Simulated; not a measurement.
CoIr:

```
Ir Co
1.0
     2.67464    0.00000    0.00000
    -1.33732    2.31631    0.00000
     0.00000    0.00000    4.10252
Ir Co
1 1
Direct
  0.66667 0.33333 0.50000
  0.00000 0.00000 0.00000
```

The cell comes from a database or a generator and needn't be the stable form of this composition.

```yaml
Program: an electronic-structure code
Task: single point
Functional: PBE
Potentials_or_basis: all-electron LAPW, scalar-relativistic
Cutoff: 305 eV (chosen from the basis error)
Basis_error_allowed: 0.001 eV/atom
k_mesh: 11 × 11 × 7
Occupations: fermi-dirac, width 0.05 eV
Spin: collinear spin, ferromagnetic start
Starting_moments: "[0.6, 2.0] μB"
```

On this cell: pressure 5.6 GPa; largest force under 0.003 eV/Å; net moment 1.85 μB per cell; site moments Ir +0.28; Co +1.63 μB; band gap on the k mesh none (metal or under the smearing width).

The same run follows on a disturbed copy (atoms moved at random, drawn with an rms of 0.05 Å):

```
Ir Co
1.0
     2.67464    0.00000    0.00000
    -1.33732    2.31631    0.00000
     0.00000    0.00000    4.10252
Ir Co
1 1
Cartesian
  1.3242 0.7746 2.0854
  0.0137 0.0357 0.0220
```

Question: What does the disturbed cell give?

Answer: The energy (extrapolated to zero smearing) moves by +2.4 meV/atom; pressure 5.8 GPa; largest force 0.248 eV/Å; net moment 1.85 μB per cell; site moments Ir +0.28; Co +1.63 μB; band gap on the k mesh none (metal or under the smearing width).

Forces on the atoms (eV/Å):
```
Ir   0.121  0.140 -0.165
Co  -0.121 -0.140  0.165
```

Stress tensor (GPa, compression positive):
```
 3.77  0.39 -0.05
 0.39  2.81 -0.05
-0.05 -0.05 10.74
```

Run times: of two timed runs behind this (PBE single point; inputs of 2 atoms), the shorter took 64 s of wall time and the longer 6.4 min, on 2 threads of Arm Neoverse V1. Launch command: `dft run input.yaml --threads 2 --pin off --max-ram 6144MiB --backend cpu --events-out ev --progress --plain --runs-dir out`. The hosts were shared with other jobs. The program was a development build.
